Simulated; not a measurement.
**C₆H₁₂N₂O: one molecule under many settings**

Aim: run C₆H₁₂N₂O under a spread of inputs, and see what each costs and gives.

The runs use an electronic-structure code, Gaussian basis; the settings change from run to run.

2 further runs of the same task are left out: 2 that didn't finish.

### 1 The molecule

The structure was relaxed beforehand with PBE0-D4/def2-SVP.

21 atoms, charge 0, spin multiplicity 1.

Atoms are counted from 1 here; the program's logs count them from 0.

Bond lengths: C1–C2 1.524 Å, C1–H9 1.101 Å, C1–H10 1.101 Å, C1–H11 1.101 Å, C2–N3 1.444 Å, C2–H12 1.102 Å, C2–H13 1.103 Å, N3–C4 1.400 Å, N3–C8 1.445 Å, C4–C5 1.344 Å, C4–H14 1.089 Å, C5–N6 1.400 Å, C5–H15 1.088 Å, N6–C7 1.435 Å, N6–C8 1.445 Å, C7–H16 1.100 Å, C7–H17 1.111 Å, C7–H18 1.100 Å and more. Angles: C2–C1–H9 110.8°, C2–C1–H10 111.0°, C2–C1–H11 111.6°, H9–C1–H10 108.2°, H9–C1–H11 107.6°, H10–C1–H11 107.6°, C1–C2–N3 115.0°, C1–C2–H12 110.6°, C1–C2–H13 109.9°, N3–C2–H12 107.0°, N3–C2–H13 108.0°, H12–C2–H13 105.9°, C2–N3–C4 122.0°, C2–N3–C8 118.6°, C4–N3–C8 108.4°, N3–C4–C5 109.1°, N3–C4–H14 121.1°, C5–C4–H14 129.2° and more.

### 2 B97/def2-SVPD

Set apart from the defaults: atoms shaken by 0.08 Å, density fitting with cc-pVTZ-jkfit.

Contents of in.yaml:

```yaml
crystal:
  periodic: [false, false, false]
  atoms:
    - {symbol: C, position_ang: [2.516856, 0.772839, 0.238286]}
    - {symbol: C, position_ang: [2.037610, -0.379898, -0.511444]}
    - {symbol: N, position_ang: [0.445576, -0.626639, -0.270685]}
    - {symbol: C, position_ang: [0.175635, -1.230851, 1.026061]}
    - {symbol: C, position_ang: [-1.039539, -0.931490, 1.346386]}
    - {symbol: N, position_ang: [-1.677761, -0.312804, 0.109057]}
    - {symbol: C, position_ang: [-2.796661, 0.690717, 0.042349]}
    - {symbol: C, position_ang: [-0.320327, 0.148464, -0.833382]}
    - {symbol: H, position_ang: [3.415152, 1.090709, -0.024990]}
    - {symbol: H, position_ang: [2.399639, 0.715313, 1.521517]}
    - {symbol: H, position_ang: [1.871519, 1.806728, 0.027693]}
    - {symbol: H, position_ang: [2.199324, -0.311937, -1.542987]}
    - {symbol: H, position_ang: [2.638679, -1.292783, -0.244259]}
    - {symbol: H, position_ang: [0.719081, -1.717259, 1.723637]}
    - {symbol: H, position_ang: [-1.823669, -1.245682, 2.021687]}
    - {symbol: H, position_ang: [-2.949858, 0.786089, -0.829655]}
    - {symbol: H, position_ang: [-2.344754, 1.546213, 0.540943]}
    - {symbol: H, position_ang: [-3.513989, 0.291282, 0.763644]}
    - {symbol: H, position_ang: [-0.228188, 1.108820, -0.705974]}
    - {symbol: O, position_ang: [-0.633009, -0.198439, -1.994699]}
    - {symbol: H, position_ang: [-0.892268, -1.236733, -2.100906]}
basis:
  gaussian: {orbitals: def2-SVPD, fitting: {mean_field: cc-pVTZ-jkfit}}
hamiltonian: {xc: {name: B97}}
output: {forces: true}
```

On the command line:

```console
> dft run in.yaml --threads 4 --pin off --events-out ev --progress --plain --max-ram 8704MiB
```

Standard output, cut to the lines that bear on the results:

```text
Functional definition: B97
  name "B97"
  cite "Becke, J. Chem. Phys. 107, 8554 (1997) doi:10.1063/1.475007"
[...]
      + integral(e_c_pw_opposite_spin*poly(b97_u_opposite, cos0, cos1, cos2))
1071 factors; integrals over basis functions are off by at most 1.4e-1 eV
[...]
mean field -11425.54149986 eV, -419.8809056095 hartree, gradient 2.9e-5 eV, S^2 0.000000; 0 other end points of the search recorded, 0 dependent functions left out
[...]
reference -11425.54153792 eV, -419.8809070082 hartree; 35, 35 occupied and 244, 244 virtual orbitals, 1071 factors
Total energy: -11425.54153792 eV, -419.8809070082 hartree
Atom 0 at     2.516856     0.772839     0.238286 Å, force    -5.930897     3.095562     4.954921 eV/Å
Atom 1 at     2.037610    -0.379898    -0.511444 Å, force    -2.440486    -2.333842     1.677329 eV/Å
Atom 2 at     0.445576    -0.626639    -0.270685 Å, force    14.030638    -8.853819     7.278079 eV/Å
Atom 3 at     0.175635    -1.230851     1.026061 Å, force    -0.210727     2.477962    -2.860378 eV/Å
Atom 4 at    -1.039539    -0.931490     1.346386 Å, force    -6.182982     2.465888    -2.843310 eV/Å
Atom 5 at    -1.677761    -0.312804     0.109057 Å, force     1.712310     0.123724     0.537543 eV/Å
Atom 6 at    -2.796661     0.690717     0.042349 Å, force     5.202756    -2.960841    14.271685 eV/Å
Atom 7 at    -0.320327     0.148464    -0.833382 Å, force    -9.848220    -0.937326     2.391308 eV/Å
Atom 8 at     3.415152     1.090709    -0.024990 Å, force     4.955035     1.182189    -0.995210 eV/Å
Atom 9 at     2.399639     0.715313     1.521517 Å, force     0.550999    -0.216126    -3.677483 eV/Å
Atom 10 at     1.871519     1.806728     0.027693 Å, force     1.126377    -2.497470     0.290379 eV/Å
Atom 11 at     2.199324    -0.311937    -1.542987 Å, force    -0.026037     0.532692    -2.098346 eV/Å
Atom 12 at     2.638679    -1.292783    -0.244259 Å, force    -0.904190     0.289426     0.175589 eV/Å
Atom 13 at     0.719081    -1.717259     1.723637 Å, force     3.140086    -1.869870     1.392442 eV/Å
Atom 14 at    -1.823669    -1.245682     2.021687 Å, force     0.495159    -0.368035     0.844506 eV/Å
Atom 15 at    -2.949858     0.786089    -0.829655 Å, force    -3.247379     1.607950   -12.428067 eV/Å
Atom 16 at    -2.344754     1.546213     0.540943 Å, force    -0.508606     1.178638    -0.172516 eV/Å
Atom 17 at    -3.513989     0.291282     0.763644 Å, force    -0.967852     0.191705    -0.649609 eV/Å
Atom 18 at    -0.228188     1.108820    -0.705974 Å, force     0.729055     6.485330     0.183789 eV/Å
Atom 19 at    -0.633009    -0.198439    -1.994699 Å, force    -2.775378    -3.372472    -9.260641 eV/Å
Atom 20 at    -0.892268    -1.236733    -2.100906 Å, force     1.100339     3.778734     0.987991 eV/Å
Dipole moment:     0.308200    -0.031263     0.124944 e Å
```

It took 13 s on 4 threads of Intel Xeon Platinum 8259CL at 2.50GHz, shared host; peak memory 0.82 GiB.

Largest force 18.117 eV/Å, dipole 1.60 D.

### 3 CCSD/6-31G

Options: high accuracy, the search for lower states set to light.

Contents of in.yaml:

```yaml
crystal:
  periodic: [false, false, false]
  atoms:
    - {symbol: C, position_ang: [2.464645, 0.828870, 0.282914]}
    - {symbol: C, position_ang: [1.952343, -0.393642, -0.468763]}
    - {symbol: N, position_ang: [0.579798, -0.747454, -0.193107]}
    - {symbol: C, position_ang: [0.162251, -1.170148, 1.074837]}
    - {symbol: C, position_ang: [-1.134186, -0.857222, 1.238255]}
    - {symbol: N, position_ang: [-1.601538, -0.225354, 0.079221]}
    - {symbol: C, position_ang: [-2.658354, 0.744736, 0.112738]}
    - {symbol: C, position_ang: [-0.471239, 0.053698, -0.776952]}
    - {symbol: H, position_ang: [3.516766, 1.029971, 0.029912]}
    - {symbol: H, position_ang: [2.396041, 0.679054, 1.371446]}
    - {symbol: H, position_ang: [1.884121, 1.730383, 0.033002]}
    - {symbol: H, position_ang: [2.033359, -0.241587, -1.556897]}
    - {symbol: H, position_ang: [2.582232, -1.268977, -0.237325]}
    - {symbol: H, position_ang: [0.808070, -1.778801, 1.705183]}
    - {symbol: H, position_ang: [-1.816881, -1.145037, 2.035499]}
    - {symbol: H, position_ang: [-2.999899, 0.944802, -0.913236]}
    - {symbol: H, position_ang: [-2.350230, 1.708043, 0.571501]}
    - {symbol: H, position_ang: [-3.513624, 0.350975, 0.681320]}
    - {symbol: H, position_ang: [-0.223098, 1.144072, -0.782467]}
    - {symbol: O, position_ang: [-0.700326, -0.221433, -2.121331]}
    - {symbol: H, position_ang: [-0.910251, -1.164939, -2.165752]}
basis:
  gaussian: {orbitals: 6-31G}
hamiltonian: {xc: {name: HF}}
correlation: {method: ccsd}
accuracy: high
scf: {lower_state_search: light}
```

Same command.

Standard output, cut to the lines that bear on the results:

```text
Functional definition: HF
  name "HF"
  cite "Fock, Z. Phys. 61, 126 (1930) doi:10.1007/BF01340294"
  parent pbe
[...]
2938 factors; integrals over basis functions are off by at most 5.6e-9 eV
[...]
mean field -11366.66058568 eV, -417.7170719244 hartree, gradient 5.3e-8 eV, S^2 0.000000; 0 other end points of the search recorded, 0 dependent functions left out; unrestricted orbitals would lower it
9 core orbitals not correlated: weight in the atoms' cores, before any rotation towards them, 1.000 or more for the frozen orbitals, at most 0.000 for the correlated occupied ones
reference -11366.66058568 eV, -417.7170719244 hartree; 26, 26 occupied and 70, 70 virtual orbitals, 2938 factors
second order -23.82873743 eV of doubles, -0.00000000 eV of singles
cycle   1  -24.77089619 eV  change   -9.4e-1 eV  update   1.3e-1
[...]
cycle  20  -25.83709566 eV  change    4.2e-9 eV  update   5.5e-9
Total energy: -11392.49768134 eV, -418.6665676769 hartree
```

Run time: 19 s. Hardware: 4 threads of Intel Xeon Platinum 8259CL at 2.50GHz, shared host; peak memory 1.1 GiB.

T1 0.012.

### 4 PBEsol/def2-mTZVP

Set apart from the defaults: density fitting with cc-pVTZ-jkfit, D3(BJ) with three-body dispersion, relativity set to scalar.

Edit in.yaml of step 3 so:

```diff
@@ -25,6 +25,4 @@
 basis:
-  gaussian: {orbitals: 6-31G}
-hamiltonian: {xc: {name: HF}}
-correlation: {method: ccsd}
-accuracy: high
-scf: {lower_state_search: light}
+  gaussian: {orbitals: def2-mTZVP, fitting: {mean_field: cc-pVTZ-jkfit}}
+hamiltonian: {xc: {name: PBEsol}, dispersion: d3bjatm, pseudopotentials: {relativity: scalar}}
+output: {forces: true}
```

Same command.

Standard output, cut to the lines that bear on the results:

```text
Functional definition: PBEsol
  name "PBEsol"
  cite "Perdew et al., Phys. Rev. Lett. 100, 136406 (2008) doi:10.1103/PhysRevLett.100.136406"
  cite "Perdew, Burke & Ernzerhof, Phys. Rev. Lett. 77, 3865 (1996) doi:10.1103/PhysRevLett.77.3865"
  parent pbesol
[...]
1071 factors; integrals over basis functions are off by at most 1.5e-1 eV
[...]
mean field -11392.56441700 eV, -418.6690201673 hartree, gradient 1.7e-5 eV, S^2 0.000000; 0 other end points of the search recorded, 0 dependent functions left out
[...]
reference -11392.56447112 eV, -418.6690221561 hartree; 35, 35 occupied and 177, 177 virtual orbitals, 1071 factors
Total energy: -11392.77890723 eV, -418.6769025376 hartree
Relativity: scalar
Atom 0 at     2.464645     0.828870     0.282914 Å, force    -0.053465    -0.051955    -0.005583 eV/Å
[...]
Atom 11 at     2.033359    -0.241587    -1.556897 Å, force     0.010351     0.022153    -0.085601 eV/Å
Atom 12 at     2.582232    -1.268977    -0.237325 Å, force     0.033110    -0.070025     0.022745 eV/Å
Atom 13 at     0.808070    -1.778801     1.705183 Å, force     0.027574    -0.053514     0.006236 eV/Å
Atom 14 at    -1.816881    -1.145037     2.035499 Å, force    -0.046978    -0.038082     0.007525 eV/Å
Atom 15 at    -2.999899     0.944802    -0.913236 Å, force    -0.030363     0.019316    -0.059614 eV/Å
Atom 16 at    -2.350230     1.708043     0.571501 Å, force     0.040369     0.071634     0.044500 eV/Å
Atom 17 at    -3.513624     0.350975     0.681320 Å, force    -0.036004    -0.030640     0.030760 eV/Å
Atom 18 at    -0.223098     1.144072    -0.782467 Å, force     0.025431     0.152545    -0.019762 eV/Å
Atom 19 at    -0.700326    -0.221433    -2.121331 Å, force     0.063737     0.629370    -0.586991 eV/Å
Atom 20 at    -0.910251    -1.164939    -2.165752 Å, force    -0.163144    -0.728486    -0.031263 eV/Å
Dipole moment:     0.048597    -0.032071     0.226562 e Å
```

It took 3.5 s on 4 threads of Intel Xeon Platinum 8259CL at 2.50GHz, shared host.

Largest force 0.863 eV/Å, dipole 1.12 D.

### 5 B2GP-PLYP/def2-SVPD

This run has relativity set to none.

Edit in.yaml of step 4 so:

```diff
@@ -25,4 +25,4 @@
 basis:
-  gaussian: {orbitals: def2-mTZVP, fitting: {mean_field: cc-pVTZ-jkfit}}
-hamiltonian: {xc: {name: PBEsol}, dispersion: d3bjatm, pseudopotentials: {relativity: scalar}}
-output: {forces: true}
+  gaussian: {orbitals: def2-SVPD}
+hamiltonian: {xc: {name: B2GP-PLYP}, pseudopotentials: {relativity: none}}
+scf: {omitted_lower_state_checks: [starts]}
```

The command is unchanged.

Standard output, cut to the lines that bear on the results:

```text
Functional definition: B2GP-PLYP
  name "B2GP-PLYP"
  cite "Karton, Tarnopolsky, Lamère, Schatz & Martin, J. Phys. Chem. A 112, 12868 (2008) doi:10.1021/jp801805p"
  cite "Becke, Phys. Rev. A 38, 3098 (1988) doi:10.1103/PhysRevA.38.3098"
  cite "Lee, Yang & Parr, Phys. Rev. B 37, 785 (1988) doi:10.1103/PhysRevB.37.785"
[...]
2769 factors; integrals over basis functions are off by at most 1.0e-3 eV
[...]
mean field -11405.78227311 eV, -419.1547674200 hartree, gradient 5.6e-6 eV, S^2 0.000000; 0 other end points of the search recorded, 0 dependent functions left out
9 core orbitals not correlated: weight in the atoms' cores, before any rotation towards them, 1.000 or more for the frozen orbitals, at most 0.000 for the correlated occupied ones
reference -11405.78243698 eV, -419.1547734421 hartree; 26, 26 occupied and 244, 244 virtual orbitals, 2769 factors
second order -44.63104959 eV of doubles, -0.00000000 eV of singles
Total energy: -11421.84961484 eV, -419.7452313375 hartree
Checks for a lower state left out: starts
```

It took 16 s on 4 threads of Intel Xeon Platinum 8259CL at 2.50GHz, shared host; peak memory 1.4 GiB.

### 6 revPBE0/def2-SVP

This run has finite nuclei, a point charge of 1.00 e beside it, relativity set to scalar.

Edit in.yaml of step 5 so:

```diff
@@ -25,4 +25,5 @@
 basis:
-  gaussian: {orbitals: def2-SVPD}
-hamiltonian: {xc: {name: B2GP-PLYP}, pseudopotentials: {relativity: none}}
+  gaussian: {orbitals: def2-SVP, nuclear_model: gaussian, point_charges: [{charge: 1.00, position_ang: [7.760, 0.624, -0.135]}]}
+hamiltonian: {xc: {name: revPBE0}, pseudopotentials: {relativity: scalar}}
 scf: {omitted_lower_state_checks: [starts]}
+output: {forces: true}
```

Same command.

Standard output, cut to the lines that bear on the results:

```text
Functional definition: revPBE0
  name "revPBE0"
  cite "Zhang & Yang, Phys. Rev. Lett. 80, 890 (1998) doi:10.1103/PhysRevLett.80.890"
  cite "Adamo & Barone, J. Chem. Phys. 110, 6158 (1999) doi:10.1063/1.478522"
  cite "Perdew, Burke & Ernzerhof, Phys. Rev. Lett. 77, 3865 (1996) doi:10.1103/PhysRevLett.77.3865"
[...]
1918 factors; integrals over basis functions are off by at most 1.4e-3 eV
[...]
mean field -11435.63545931 eV, -420.2518517776 hartree, gradient 6.2e-5 eV, S^2 0.000000; 0 other end points of the search recorded, 0 dependent functions left out
[...]
reference -11435.63550043 eV, -420.2518532888 hartree; 35, 35 occupied and 151, 151 virtual orbitals, 1918 factors
Total energy: -11435.63550043 eV, -420.2518532888 hartree
Relativity: scalar
Atom 0 at     2.464645     0.828870     0.282914 Å, force    -0.006643     0.111589     0.124553 eV/Å
[...]
Atom 12 at     2.582232    -1.268977    -0.237325 Å, force     0.021827    -0.050974     0.018438 eV/Å
Atom 13 at     0.808070    -1.778801     1.705183 Å, force    -0.028579    -0.038223     0.004667 eV/Å
Atom 14 at    -1.816881    -1.145037     2.035499 Å, force     0.004999     0.004645     0.009629 eV/Å
Atom 15 at    -2.999899     0.944802    -0.913236 Å, force    -0.019306     0.002571     0.016233 eV/Å
Atom 16 at    -2.350230     1.708043     0.571501 Å, force    -0.010483    -0.008799    -0.000480 eV/Å
Atom 17 at    -3.513624     0.350975     0.681320 Å, force     0.002605     0.005515    -0.012550 eV/Å
Atom 18 at    -0.223098     1.144072    -0.782467 Å, force    -0.021226     0.000497    -0.014628 eV/Å
Atom 19 at    -0.700326    -0.221433    -2.121331 Å, force     0.061763    -0.021689    -0.147314 eV/Å
Atom 20 at    -0.910251    -1.164939    -2.165752 Å, force    -0.050528    -0.007850    -0.031423 eV/Å
Dipole moment:    -0.237744    -0.053528     0.246767 e Å
Checks for a lower state left out: starts
```

It took 5.5 s on 4 threads of Intel Xeon Platinum 8259CL at 2.50GHz, shared host; peak memory 0.62 GiB.

Largest force 0.366 eV/Å, dipole 1.67 D.

### 7 r2SCAN0/def2-SVP

This run has D4 dispersion, the search for lower states set to light.

Edit in.yaml of step 6 so:

```diff
@@ -25,5 +25,5 @@
 basis:
-  gaussian: {orbitals: def2-SVP, nuclear_model: gaussian, point_charges: [{charge: 1.00, position_ang: [7.760, 0.624, -0.135]}]}
-hamiltonian: {xc: {name: revPBE0}, pseudopotentials: {relativity: scalar}}
-scf: {omitted_lower_state_checks: [starts]}
+  gaussian: {orbitals: def2-SVP}
+hamiltonian: {xc: {name: r2SCAN0}, dispersion: d4}
+scf: {lower_state_search: light}
 output: {forces: true}
```

The command is unchanged.

Standard output, cut to the lines that bear on the results:

```text
Functional definition: r2SCAN0
  name "r2SCAN0"
  cite "Bursch, Neugebauer, Ehlert & Grimme, J. Chem. Phys. 156, 134105 (2022) doi:10.1063/5.0086040"
  cite "Furness, Kaplan, Ning, Perdew & Sun, J. Phys. Chem. Lett. 11, 8208 (2020) doi:10.1021/acs.jpclett.0c02405"
  cite "Furness, Kaplan, Ning, Perdew & Sun, J. Phys. Chem. Lett. 11, 9248 (2020) doi:10.1021/acs.jpclett.0c03077"
  parent r2scan
[...]
1918 factors; integrals over basis functions are off by at most 1.4e-3 eV
[...]
mean field -11427.67717679 eV, -419.9593902892 hartree, gradient 2.7e-5 eV, S^2 0.000000; 0 other end points of the search recorded, 0 dependent functions left out
[...]
reference -11427.67718687 eV, -419.9593906597 hartree; 35, 35 occupied and 151, 151 virtual orbitals, 1918 factors
Total energy: -11427.84847289 eV, -419.9656853049 hartree
[...]
Atom 11 at     2.033359    -0.241587    -1.556897 Å, force    -0.018839    -0.012179     0.144746 eV/Å
Atom 12 at     2.582232    -1.268977    -0.237325 Å, force    -0.088956     0.115326    -0.023861 eV/Å
Atom 13 at     0.808070    -1.778801     1.705183 Å, force    -0.084980     0.082585    -0.084605 eV/Å
Atom 14 at    -1.816881    -1.145037     2.035499 Å, force     0.089160     0.041434    -0.109313 eV/Å
Atom 15 at    -2.999899     0.944802    -0.913236 Å, force     0.055727    -0.031416     0.144517 eV/Å
Atom 16 at    -2.350230     1.708043     0.571501 Å, force    -0.032057    -0.137500    -0.060471 eV/Å
Atom 17 at    -3.513624     0.350975     0.681320 Å, force     0.131814     0.048170    -0.084037 eV/Å
Atom 18 at    -0.223098     1.144072    -0.782467 Å, force    -0.032951    -0.138320     0.005084 eV/Å
Atom 19 at    -0.700326    -0.221433    -2.121331 Å, force    -0.032397    -0.243521     0.163721 eV/Å
Atom 20 at    -0.910251    -1.164939    -2.165752 Å, force     0.051124     0.240096     0.003116 eV/Å
Dipole moment:     0.040820    -0.040149     0.242568 e Å
```

It took 7.5 s on 4 threads of Intel Xeon Platinum 8259CL at 2.50GHz, shared host; peak memory 0.65 GiB.

Largest force 0.295 eV/Å, dipole 1.20 D.

### 8 wB97M-V/cc-pVDZ

Edit in.yaml of step 7 so:

```diff
@@ -25,5 +25,4 @@
 basis:
-  gaussian: {orbitals: def2-SVP}
-hamiltonian: {xc: {name: r2SCAN0}, dispersion: d4}
-scf: {lower_state_search: light}
+  gaussian: {orbitals: cc-pVDZ}
+hamiltonian: {xc: {name: wB97M-V}}
 output: {forces: true}
```

The command is unchanged.

Standard output, cut to the lines that bear on the results:

```text
Functional definition: wB97M-V
  name "wB97M-V"
  cite "Mardirossian & Head-Gordon, J. Chem. Phys. 144, 214110 (2016) doi:10.1063/1.4952647"
  cite "Becke, J. Chem. Phys. 107, 8554 (1997) doi:10.1063/1.475007"
  cite "Vydrov & Van Voorhis, J. Chem. Phys. 133, 244103 (2010) doi:10.1063/1.3521275"
  # Of w^i u^j: cxij and so on, Table III.
[...]
  gx(w, u) = 1 - cx + cx01*u + cx10*w
  gss(w, u) = css00 + css04*u^4 + css10*w + css20*w^2 + css43*w^4*u^3
  gos(w, u) = cos00 + cos10*w + (cos20 + cos21*u)*w^2 + (cos60 + cos61*u)*w^6
[...]
      + integral(e_c_pw_mod_opposite_spin*gos(b97_w_opposite, b97_u_opposite)) + vv10(b, c)
1703 factors; integrals over basis functions are off by at most 1.2e-3 eV
554 factors; integrals over basis functions are off by at most 4.2e-6 eV
[...]
Atom 11 at     2.033359    -0.241587    -1.556897 Å, force    -0.022055     0.002651     0.028746 eV/Å
Atom 12 at     2.582232    -1.268977    -0.237325 Å, force    -0.024629     0.017888     0.003703 eV/Å
Atom 13 at     0.808070    -1.778801     1.705183 Å, force    -0.030590     0.035603    -0.024160 eV/Å
Atom 14 at    -1.816881    -1.145037     2.035499 Å, force     0.036714     0.023979    -0.038499 eV/Å
Atom 15 at    -2.999899     0.944802    -0.913236 Å, force     0.024700    -0.013251     0.025626 eV/Å
Atom 16 at    -2.350230     1.708043     0.571501 Å, force    -0.001525    -0.019440    -0.011622 eV/Å
Atom 17 at    -3.513624     0.350975     0.681320 Å, force     0.031338    -0.000510    -0.015266 eV/Å
Atom 18 at    -0.223098     1.144072    -0.782467 Å, force    -0.017544    -0.016151    -0.043597 eV/Å
Atom 19 at    -0.700326    -0.221433    -2.121331 Å, force    -0.025230     0.129825    -0.432616 eV/Å
Atom 20 at    -0.910251    -1.164939    -2.165752 Å, force    -0.032140    -0.175809     0.059119 eV/Å
Dipole moment:     0.034899    -0.051120     0.222919 e Å
```

Run time: 15 s. Hardware: 4 threads of Intel Xeon Platinum 8259CL at 2.50GHz, shared host; peak memory 0.84 GiB.

Largest force 0.558 eV/Å, dipole 1.11 D.

### 9 All runs side by side

```csv
level,charge,multiplicity,geometry,functions,energy (eV),time
B97/def2-SVPD,0,1,shaken,279,-11425.542,13 s
CCSD/6-31G,0,1,relaxed,105,-11392.498,19 s
PBEsol/def2-mTZVP,0,1,relaxed,212,-11392.779,3.5 s
B2GP-PLYP/def2-SVPD,0,1,relaxed,279,-11421.850,16 s
revPBE0/def2-SVP,0,1,"relaxed, point charge",186,-11435.636,5.5 s
r2SCAN0/def2-SVP,0,1,relaxed,186,-11427.848,7.5 s
wB97M-V/cc-pVDZ,0,1,relaxed,186,-11439.529,15 s
```

### 10 Results

```
                                         quantity                     value
                                             runs                         7
                                         quickest  PBEsol/def2-mTZVP, 3.5 s
                                          slowest          CCSD/6-31G, 19 s
spread of total energies, same state and geometry                   47.0 eV
                  dipole, same state and geometry            1.11 to 1.20 D
```

In words: CCSD/6-31G took 5 times as long as PBEsol/def2-mTZVP. The jobs differ in tasks and options as well as level. Total energies at one charge and spin differ by 47 eV between levels, so only differences within one level mean anything. At the PBE0-D4/def2-SVP geometry and in the same state, runs without warnings or point charges leave forces up to 0.86 eV/Å (PBEsol/def2-mTZVP), against 18.1 eV/Å where the atoms were moved. At that geometry and state the dipole changes by 8 % between the lowest and highest value.
